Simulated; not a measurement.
**C₂H₄InNO: a spread of methods and bases**

Aim: run C₂H₄InNO under a spread of inputs, and see what each costs and gives.

Program: an electronic-structure code, Gaussian basis. Level of theory: the settings change from run to run. These are calculated values, not measurements.

### Step 1. The geometry

The geometry comes from an earlier relaxation with PBE0-D4 in a triple-zeta def2 set; it is a stationary point, not always the lowest conformer. In takes a core potential in def2 sets; no spin-orbit term is included.

SMILES `C[O][InH][C]#N`, 9 atoms, charge 0, spin multiplicity 1.

Atoms are counted from 1 here; the program's logs count them from 0.

Bond lengths: C1–O2 1.406 Å, C1–H6 1.098 Å, C1–H7 1.096 Å, C1–H8 1.096 Å, O2–In3 1.962 Å, In3–C4 2.124 Å, In3–H9 1.685 Å, C4–N5 1.154 Å. Angles: O2–C1–H6 113.7°, O2–C1–H7 109.7°, O2–C1–H8 109.7°, H6–C1–H7 107.8°, H6–C1–H8 107.8°, H7–C1–H8 108.0°, C1–O2–In3 123.9°, O2–In3–C4 109.0°, O2–In3–H9 122.7°, C4–In3–H9 128.2°, In3–C4–N5 179.8°.

### Step 2. RPA/def2-mTZVP

This run has multiplicity 3.

File in.yaml:

```yaml
crystal:
  periodic: [false, false, false]
  atoms:
    - {symbol: C, position_ang: [0.470402, -1.351001, -0.548619]}
    - {symbol: O, position_ang: [0.088558, -1.015712, 0.762808]}
    - {symbol: In, position_ang: [-0.494836, 0.776153, 1.307755]}
    - {symbol: C, position_ang: [-0.443277, 2.064686, -0.379790]}
    - {symbol: N, position_ang: [-0.414255, 2.761509, -1.298722]}
    - {symbol: H, position_ang: [0.417575, -0.509473, -1.251904]}
    - {symbol: H, position_ang: [1.500682, -1.724088, -0.549529]}
    - {symbol: H, position_ang: [-0.177695, -2.147796, -0.930461]}
    - {symbol: H, position_ang: [-0.947153, 1.145723, 2.888451]}
basis:
  gaussian: {orbitals: def2-mTZVP}
magnetization: {spin_polarized: true, initial_magnetization: 2}
hamiltonian: {xc: {name: PBE}}
correlation: {method: rpa}
```

Started as:

```console
$ dft run in.yaml --threads 4 --pin off --events-out ev --progress --plain --max-ram 10444MiB
```

What it wrote:

```text
Functional definition: PBE
  name "PBE"
  cite "Perdew, Burke & Ernzerhof, Phys. Rev. Lett. 77, 3865 (1996) doi:10.1103/PhysRevLett.77.3865"
  parent pbe
  parameter kappa = 0.804
  parameter beta = 0.06672455060314922
  exchange = pbe_x(kappa = kappa, mu = beta*pi^2/3)
  correlation = pbe_c(beta = beta)
1300 factors; integrals over basis functions are off by at most 1.0e-3 eV
mean field evaluation 1: about -10810.5447 eV, gradient 7.2e1 eV
mean field evaluation 2: about -10810.5357 eV, gradient 7.2e1 eV
mean field evaluation 4: about -10830.2772 eV, gradient 4.0e1 eV
mean field evaluation 8: about -10839.3215 eV, gradient 9.8e0 eV
mean field evaluation 16: about -10839.9765 eV, gradient 5.4e-1 eV
mean field evaluation 32: about -10839.1194 eV, gradient 9.1e0 eV
mean field evaluation 64: about -10840.0422 eV, gradient 2.0e-1 eV
mean field evaluation 96: about -10839.4258 eV, gradient 1.6e0 eV
mean field evaluation 128: about -10840.0054 eV, gradient 3.2e-1 eV
mean field -10840.04249126 eV, -398.3642139091 hartree, gradient 4.5e-6 eV, S^2 2.004290; 10 other end points of the search recorded, 0 dependent functions left out
8 core orbitals not correlated: weight in the atoms' cores, before any rotation towards them, 1.000 or more for the frozen orbitals, at most 0.000 for the correlated occupied ones
reference -10785.36784872 eV, -396.3549578555 hartree; 19, 17 occupied and 102, 104 virtual orbitals, 1300 factors
Total energy: -10818.49452686 eV, -397.5723408232 hartree
```

It took 13 s on 4 threads of Arm Neoverse V2, shared host; peak memory 0.48 GiB.

⟨S²⟩ 2.004.

### Step 3. CCSDT/STO-3G

Options: multiplicity 3.

Changes to in.yaml since step 2:

```diff
@@ -13,5 +13,5 @@
 basis:
-  gaussian: {orbitals: def2-mTZVP}
+  gaussian: {orbitals: STO-3G}
 magnetization: {spin_polarized: true, initial_magnetization: 2}
-hamiltonian: {xc: {name: PBE}}
-correlation: {method: rpa}
+hamiltonian: {xc: {name: HF}}
+correlation: {method: ccsdt}
```

The command is unchanged.

What it wrote, shortened:

```text
Functional definition: HF
  name "HF"
  cite "Fock, Z. Phys. 61, 126 (1930) doi:10.1007/BF01340294"
  parent pbe
[...]
1003 factors; integrals over basis functions are off by at most 5.3e-8 eV
[...]
mean field -160206.84359285 eV, -5887.4929099385 hartree, gradient 5.0e-6 eV, S^2 2.163495; 5 other end points of the search recorded, 0 dependent functions left out
22 core orbitals not correlated: weight in the atoms' cores, before any rotation towards them, 1.000 or more for the frozen orbitals, at most 0.000 for the correlated occupied ones
reference -160206.84359285 eV, -5887.4929099385 hartree; 19, 17 occupied and 10, 12 virtual orbitals, 1003 factors
second order -6.10206687 eV of doubles, -0.00000000 eV of singles
cycle   1  -6.71373303 eV  change   -6.1e-1 eV  update   1.1e-1
[...]
cycle  31  -7.68489489 eV  change    9.3e-8 eV  update   4.0e-6
Total energy: -160214.52848774 eV, -5887.7753246165 hartree
```

It took 16 s on 4 threads of Arm Neoverse V2, shared host; peak memory 0.37 GiB.

⟨S²⟩ 2.163, T1 0.024. The spin excess of 0.16 shows a contaminated determinant.

### Step 4. PBE0/def2-TZVPD

This run has D4 dispersion.

Changes to in.yaml since step 3:

```diff
@@ -13,5 +13,4 @@
 basis:
-  gaussian: {orbitals: STO-3G}
-magnetization: {spin_polarized: true, initial_magnetization: 2}
-hamiltonian: {xc: {name: HF}}
-correlation: {method: ccsdt}
+  gaussian: {orbitals: def2-TZVPD}
+hamiltonian: {xc: {name: PBE0}, dispersion: d4}
+output: {forces: true}
```

Same command.

What it wrote, shortened:

```text
Functional definition: PBE0
  name "PBE0"
  cite "Adamo & Barone, J. Chem. Phys. 110, 6158 (1999) doi:10.1063/1.478522"
  cite "Perdew, Burke & Ernzerhof, Phys. Rev. Lett. 77, 3865 (1996) doi:10.1103/PhysRevLett.77.3865"
  parent pbe
[...]
1428 factors; their error is unknown
[...]
mean field -10844.91320980 eV, -398.5432095139 hartree, gradient 2.0e-5 eV, S^2 0.000000; 0 other end points of the search recorded, 0 dependent functions left out
[...]
reference -10844.91325477 eV, -398.5432111665 hartree; 26, 26 occupied and 217, 217 virtual orbitals, 1428 factors
Total energy: -10845.06052780 eV, -398.5486233508 hartree
Atom 0 at     0.470402    -1.351001    -0.548619 Å, force     0.006073    -0.009637    -0.012651 eV/Å
Atom 1 at     0.088558    -1.015712     0.762808 Å, force     0.000854    -0.009764     0.003857 eV/Å
Atom 2 at    -0.494836     0.776153     1.307755 Å, force    -0.005074     0.017655     0.005063 eV/Å
Atom 3 at    -0.443277     2.064686    -0.379790 Å, force     0.000752    -0.000640    -0.004034 eV/Å
Atom 4 at    -0.414255     2.761509    -1.298722 Å, force    -0.000286    -0.002598     0.004917 eV/Å
Atom 5 at     0.417575    -0.509473    -1.251904 Å, force    -0.000989     0.001060     0.002325 eV/Å
Atom 6 at     1.500682    -1.724088    -0.549529 Å, force    -0.000888     0.001708    -0.000345 eV/Å
Atom 7 at    -0.177695    -2.147796    -0.930461 Å, force    -0.000112     0.001973     0.000490 eV/Å
Atom 8 at    -0.947153     1.145723     2.888451 Å, force    -0.000331     0.000242     0.000378 eV/Å
Dipole moment:    -0.066244    -0.264692     0.591218 e Å
```

It took 3.8 s on 4 threads of Arm Neoverse V2, shared host; peak memory 0.71 GiB.

Largest force 0.019 eV/Å, dipole 3.13 D.

### Step 5. B2GP-PLYP/x2c-TZVPPall

Set apart from the defaults: finite nuclei, relativity set to scalar.

Changes to in.yaml since step 4:

```diff
@@ -13,4 +13,3 @@
 basis:
-  gaussian: {orbitals: def2-TZVPD}
-hamiltonian: {xc: {name: PBE0}, dispersion: d4}
-output: {forces: true}
+  gaussian: {orbitals: x2c-TZVPPall, nuclear_model: gaussian}
+hamiltonian: {xc: {name: B2GP-PLYP}, pseudopotentials: {relativity: scalar}}
```

Same command.

What it wrote, shortened:

```text
Functional definition: B2GP-PLYP
  name "B2GP-PLYP"
  cite "Karton, Tarnopolsky, Lamère, Schatz & Martin, J. Phys. Chem. A 112, 12868 (2008) doi:10.1021/jp801805p"
  cite "Becke, Phys. Rev. A 38, 3098 (1988) doi:10.1103/PhysRevA.38.3098"
  cite "Lee, Yang & Parr, Phys. Rev. B 37, 785 (1988) doi:10.1103/PhysRevB.37.785"
[...]
1678 factors; integrals over basis functions are off by at most 1.1e-3 eV
[...]
mean field -165668.86582759 eV, -6088.2185247733 hartree, gradient 6.6e-6 eV, S^2 0.000000; 0 other end points of the search recorded, 0 dependent functions left out
22 core orbitals not correlated: weight in the atoms' cores, before any rotation towards them, 1.000 or more for the frozen orbitals, at most 0.000 for the correlated occupied ones
reference -165668.86596093 eV, -6088.2185296737 hartree; 18, 18 occupied and 200, 200 virtual orbitals, 1678 factors
second order -33.14802882 eV of doubles, -0.00000000 eV of singles
Total energy: -165680.79925131 eV, -6088.6570700063 hartree
Relativity: scalar
```

Run time: 6 s. Hardware: 4 threads of Arm Neoverse V2, shared host; peak memory 0.71 GiB.

### Step 6. LC-wPBE/def2-mTZVP

Set apart from the defaults: multiplicity 3, finite nuclei.

Changes to in.yaml since step 5:

```diff
@@ -13,3 +13,5 @@
 basis:
-  gaussian: {orbitals: x2c-TZVPPall, nuclear_model: gaussian}
-hamiltonian: {xc: {name: B2GP-PLYP}, pseudopotentials: {relativity: scalar}}
+  gaussian: {orbitals: def2-mTZVP, nuclear_model: gaussian}
+magnetization: {spin_polarized: true, initial_magnetization: 2}
+hamiltonian: {xc: {name: LC-wPBE}}
+output: {forces: true}
```

The command is unchanged.

What it wrote, shortened:

```text
Functional definition: LC-wPBE
  name "LC-wPBE"
  cite "Vydrov & Scuseria, J. Chem. Phys. 125, 234109 (2006) doi:10.1063/1.2409292"
  cite "Heyd & Scuseria, J. Chem. Phys. 120, 7274 (2004) doi:10.1063/1.1668634"
  cite "Ernzerhof & Perdew, J. Chem. Phys. 109, 3313 (1998) doi:10.1063/1.476928"
  cite "Perdew, Burke & Ernzerhof, Phys. Rev. Lett. 77, 3865 (1996) doi:10.1103/PhysRevLett.77.3865"
  parent pbe
[...]
1198 factors; their error is unknown
428 factors; integrals over basis functions are off by at most 1.5e-5 eV
[...]
mean field -10843.31725288 eV, -398.4845591790 hartree, gradient 2.2e-5 eV, S^2 2.018299; 4 other end points of the search recorded, 0 dependent functions left out
[...]
reference -10843.31725290 eV, -398.4845591795 hartree; 27, 25 occupied and 102, 104 virtual orbitals, 1198 factors
Total energy: -10843.31725290 eV, -398.4845591795 hartree
Atom 0 at     0.470402    -1.351001    -0.548619 Å, force    -0.232954     1.015813    -0.049654 eV/Å
Atom 1 at     0.088558    -1.015712     0.762808 Å, force     1.648362    -4.266825    -2.454612 eV/Å
Atom 2 at    -0.494836     0.776153     1.307755 Å, force    -1.538584     4.801253     1.317826 eV/Å
Atom 3 at    -0.443277     2.064686    -0.379790 Å, force     0.136858    -0.617570     0.107599 eV/Å
Atom 4 at    -0.414255     2.761509    -1.298722 Å, force    -0.005004    -0.019995     0.043208 eV/Å
Atom 5 at     0.417575    -0.509473    -1.251904 Å, force    -0.099530     0.041275     0.375408 eV/Å
Atom 6 at     1.500682    -1.724088    -0.549529 Å, force    -0.034859    -0.292939     0.398072 eV/Å
Atom 7 at    -0.177695    -2.147796    -0.930461 Å, force    -0.006719    -0.283178     0.406435 eV/Å
Atom 8 at    -0.947153     1.145723     2.888451 Å, force     0.132430    -0.377833    -0.144283 eV/Å
Dipole moment:     0.422106    -1.636179    -0.006961 e Å
```

Run time: 7 s. Hardware: 4 threads of Arm Neoverse V2, shared host; peak memory 0.42 GiB.

Largest force 5.211 eV/Å, dipole 8.12 D, ⟨S²⟩ 2.018.

### Step 7. B2GP-PLYP/def2-mTZVPP

Options: coordinates scaled by 0.96, finite nuclei.

File in.yaml:

```yaml
crystal:
  periodic: [false, false, false]
  atoms:
    - {symbol: C, position_ang: [0.451586, -1.296961, -0.526674]}
    - {symbol: O, position_ang: [0.085016, -0.975084, 0.732296]}
    - {symbol: In, position_ang: [-0.475042, 0.745107, 1.255445]}
    - {symbol: C, position_ang: [-0.425546, 1.982098, -0.364598]}
    - {symbol: N, position_ang: [-0.397685, 2.651049, -1.246773]}
    - {symbol: H, position_ang: [0.400872, -0.489095, -1.201828]}
    - {symbol: H, position_ang: [1.440655, -1.655124, -0.527548]}
    - {symbol: H, position_ang: [-0.170588, -2.061885, -0.893242]}
    - {symbol: H, position_ang: [-0.909267, 1.099894, 2.772913]}
basis:
  gaussian: {orbitals: def2-mTZVPP, nuclear_model: gaussian}
hamiltonian: {xc: {name: B2GP-PLYP}}
```

Same command.

What it wrote, shortened:

```text
Functional definition: B2GP-PLYP
  name "B2GP-PLYP"
  cite "Karton, Tarnopolsky, Lamère, Schatz & Martin, J. Phys. Chem. A 112, 12868 (2008) doi:10.1021/jp801805p"
  cite "Becke, Phys. Rev. A 38, 3098 (1988) doi:10.1103/PhysRevA.38.3098"
  cite "Lee, Yang & Parr, Phys. Rev. B 37, 785 (1988) doi:10.1103/PhysRevB.37.785"
[...]
1403 factors; integrals over basis functions are off by at most 1.5e-3 eV
[...]
mean field -10826.41618796 eV, -397.8634564992 hartree, gradient 5.1e-6 eV, S^2 0.000000; 0 other end points of the search recorded, 0 dependent functions left out
8 core orbitals not correlated: weight in the atoms' cores, before any rotation towards them, 1.000 or more for the frozen orbitals, at most 0.000 for the correlated occupied ones
reference -10826.41632256 eV, -397.8634614454 hartree; 18, 18 occupied and 116, 116 virtual orbitals, 1403 factors
second order -24.66018545 eV of doubles, -0.00000000 eV of singles
Total energy: -10835.29398932 eV, -398.1897096814 hartree
```

Run time: 2.2 s. Hardware: 4 threads of Arm Neoverse V2, shared host; peak memory 0.34 GiB.

### Step 8. rPW86-PBE/def2-mTZVPP

Set apart from the defaults: rVV10 dispersion, high accuracy.

File in.yaml:

```yaml
crystal:
  periodic: [false, false, false]
  atoms:
    - {symbol: C, position_ang: [0.470402, -1.351001, -0.548619]}
    - {symbol: O, position_ang: [0.088558, -1.015712, 0.762808]}
    - {symbol: In, position_ang: [-0.494836, 0.776153, 1.307755]}
    - {symbol: C, position_ang: [-0.443277, 2.064686, -0.379790]}
    - {symbol: N, position_ang: [-0.414255, 2.761509, -1.298722]}
    - {symbol: H, position_ang: [0.417575, -0.509473, -1.251904]}
    - {symbol: H, position_ang: [1.500682, -1.724088, -0.549529]}
    - {symbol: H, position_ang: [-0.177695, -2.147796, -0.930461]}
    - {symbol: H, position_ang: [-0.947153, 1.145723, 2.888451]}
basis:
  gaussian: {orbitals: def2-mTZVPP}
hamiltonian: {xc: {name: rPW86-PBE}, dispersion: rvv10}
accuracy: high
```

The command is unchanged.

What it wrote, shortened:

```text
Functional definition: rPW86-PBE+rVV10
  name "rPW86-PBE+rVV10"
  cite "Murray, Lee & Langreth, J. Chem. Theory Comput. 5, 2754 (2009) doi:10.1021/ct900365q"
  cite "Perdew, Burke & Ernzerhof, Phys. Rev. Lett. 77, 3865 (1996) doi:10.1103/PhysRevLett.77.3865"
  cite "Vydrov & Van Voorhis, J. Chem. Phys. 133, 244103 (2010) doi:10.1063/1.3521275"
  cite "Sabatini, Gorni & de Gironcoli, Phys. Rev. B 87, 041108(R) (2013) doi:10.1103/PhysRevB.87.041108"
  parent "pbe"
[...]
3011 factors; integrals over basis functions are off by at most 1.5e-8 eV
[...]
mean field -10863.42849883 eV, -399.2236338356 hartree, gradient 2.0e-8 eV, S^2 0.000000; 0 other end points of the search recorded, 0 dependent functions left out
reference -10863.42851568 eV, -399.2236344550 hartree; 26, 26 occupied and 116, 116 virtual orbitals, 3011 factors
Total energy: -10863.42851568 eV, -399.2236344550 hartree
```

It took 20 s on 4 threads of Arm Neoverse V2, shared host; peak memory 0.7 GiB.

### Step 9. B97/def2-SVPD

This run has charge +1, multiplicity 2, a grid of angular degree 47.

Changes to in.yaml since step 8:

```diff
@@ -13,4 +13,6 @@
 basis:
-  gaussian: {orbitals: def2-mTZVPP}
-hamiltonian: {xc: {name: rPW86-PBE}, dispersion: rvv10}
-accuracy: high
+  gaussian: {orbitals: def2-SVPD, final_grid: {core_spheres: 20, valence_spheres: 16, degree: 47}}
+total_charge: 1
+magnetization: {spin_polarized: true, initial_magnetization: 1}
+hamiltonian: {xc: {name: B97}}
+output: {forces: true}
```

Same command.

What it wrote, shortened:

```text
Functional definition: B97
  name "B97"
  cite "Becke, J. Chem. Phys. 107, 8554 (1997) doi:10.1063/1.475007"
[...]
      + integral(e_c_pw_opposite_spin*poly(b97_u_opposite, cos0, cos1, cos2))
1567 factors; integrals over basis functions are off by at most 9.9e-4 eV
[...]
mean field -10833.57923526 eV, -398.1266936320 hartree, gradient 2.9e-6 eV, S^2 0.755270; 9 other end points of the search recorded, 0 dependent functions left out
[...]
reference -10833.57927283 eV, -398.1266950126 hartree; 26, 25 occupied and 121, 122 virtual orbitals, 1567 factors
Total energy: -10833.57927283 eV, -398.1266950126 hartree
Atom 0 at     0.470402    -1.351001    -0.548619 Å, force    -0.531389     1.643627     0.579498 eV/Å
Atom 1 at     0.088558    -1.015712     0.762808 Å, force     1.519772    -3.740428    -2.496193 eV/Å
Atom 2 at    -0.494836     0.776153     1.307755 Å, force    -1.388544     4.172335     1.408818 eV/Å
Atom 3 at    -0.443277     2.064686    -0.379790 Å, force     0.078148    -1.439059     1.285072 eV/Å
Atom 4 at    -0.414255     2.761509    -1.298722 Å, force     0.036820     1.036264    -1.337658 eV/Å
Atom 5 at     0.417575    -0.509473    -1.251904 Å, force    -0.088014     0.282511     0.051660 eV/Å
Atom 6 at     1.500682    -1.724088    -0.549529 Å, force     0.542231    -0.746888     0.305460 eV/Å
Atom 7 at    -0.177695    -2.147796    -0.930461 Å, force    -0.221570    -0.938211     0.131692 eV/Å
Atom 8 at    -0.947153     1.145723     2.888451 Å, force     0.052545    -0.270152     0.071651 eV/Å
Dipole moment:     0.301518    -1.275706     0.109937 e Å
```

Wall time 19 s (4 threads of Arm Neoverse V2, shared host); peak memory 0.64 GiB.

Largest force 4.747 eV/Å, ⟨S²⟩ 0.755.

### Step 10. CAM-B3LYP/ANO-RCC-VTZP

This run has charge +1, multiplicity 2, high accuracy.

Changes to in.yaml since step 9:

```diff
@@ -13,6 +13,6 @@
 basis:
-  gaussian: {orbitals: def2-SVPD, final_grid: {core_spheres: 20, valence_spheres: 16, degree: 47}}
+  gaussian: {orbitals: ANO-RCC-VTZP}
 total_charge: 1
 magnetization: {spin_polarized: true, initial_magnetization: 1}
-hamiltonian: {xc: {name: B97}}
-output: {forces: true}
+hamiltonian: {xc: {name: CAM-B3LYP}}
+accuracy: high
```

The command is unchanged.

What it wrote, shortened:

```text
Functional definition: CAM-B3LYP
  name "CAM-B3LYP"
  cite "Yanai, Tew & Handy, Chem. Phys. Lett. 393, 51 (2004) doi:10.1016/j.cplett.2004.06.011"
  cite "Iikura, Tsuneda, Yanai & Hirao, J. Chem. Phys. 115, 3540 (2001) doi:10.1063/1.1383587"
  cite "Becke, Phys. Rev. A 38, 3098 (1988) doi:10.1103/PhysRevA.38.3098"
  cite "Lee, Yang & Parr, Phys. Rev. B 37, 785 (1988) doi:10.1103/PhysRevB.37.785"
  cite "Vosko, Wilk & Nusair, Can. J. Phys. 58, 1200 (1980) doi:10.1139/p80-159"
[...]
  # Exact exchange under (alpha + beta erf(omega r))/r, Becke's under what is left of 1/r.
[...]
4616 factors; integrals over basis functions are off by at most 5.0e-9 eV
739 factors; integrals over basis functions are off by at most 1.9e-9 eV
[...]
mean field -165705.11453556 eV, -6089.5506402211 hartree, gradient 3.3e-8 eV, S^2 0.755366; 2 other end points of the search recorded, 0 dependent functions left out
reference -165705.11456600 eV, -6089.5506413399 hartree; 40, 39 occupied and 204, 205 virtual orbitals, 4616 factors
Total energy: -165705.11456600 eV, -6089.5506413399 hartree
Relativity: scalar
```

It took 2.3 min on 4 threads of Arm Neoverse V2, shared host; peak memory 3.2 GiB.

⟨S²⟩ 0.755.

### Step 11. All runs side by side

```csv
level,charge,multiplicity,geometry,functions,energy (eV),time
RPA/def2-mTZVP,0,3,relaxed,129,-10818.495,13 s
CCSDT/STO-3G,0,3,relaxed,51,-160214.528,16 s
PBE0/def2-TZVPD,0,1,relaxed,243,-10845.061,3.8 s
B2GP-PLYP/x2c-TZVPPall,0,1,relaxed,240,-165680.799,6 s
LC-wPBE/def2-mTZVP,0,3,relaxed,129,-10843.317,7 s
B2GP-PLYP/def2-mTZVPP,0,1,scaled,142,-10835.294,2.2 s
rPW86-PBE/def2-mTZVPP,0,1,relaxed,142,-10863.429,20 s
B97/def2-SVPD,1,2,relaxed,147,-10833.579,19 s
CAM-B3LYP/ANO-RCC-VTZP,1,2,relaxed,244,-165705.115,2.3 min
```

### Step 12. Summary of results

```
                                         quantity                            value
                                             runs                                9
                                         quickest     B2GP-PLYP/def2-mTZVPP, 2.2 s
                                          slowest  CAM-B3LYP/ANO-RCC-VTZP, 2.3 min
spread of total energies, same state and geometry                      154835.7 eV
```

Run time spans a factor of 62, from B2GP-PLYP/def2-mTZVPP to CAM-B3LYP/ANO-RCC-VTZP. The jobs differ in tasks and options as well as level. The totals spread over 154836 eV; they can't be compared across methods or bases. Some of these runs are scalar-relativistic and others not, which shifts the totals of all-electron atoms past neon by eV; core potentials, where a basis has them, take the core out of the total altogether. At the PBE0-D4/def2-TZVP geometry and in the same state, runs without warnings or point charges leave forces up to 0.02 eV/Å (PBE0/def2-TZVPD).
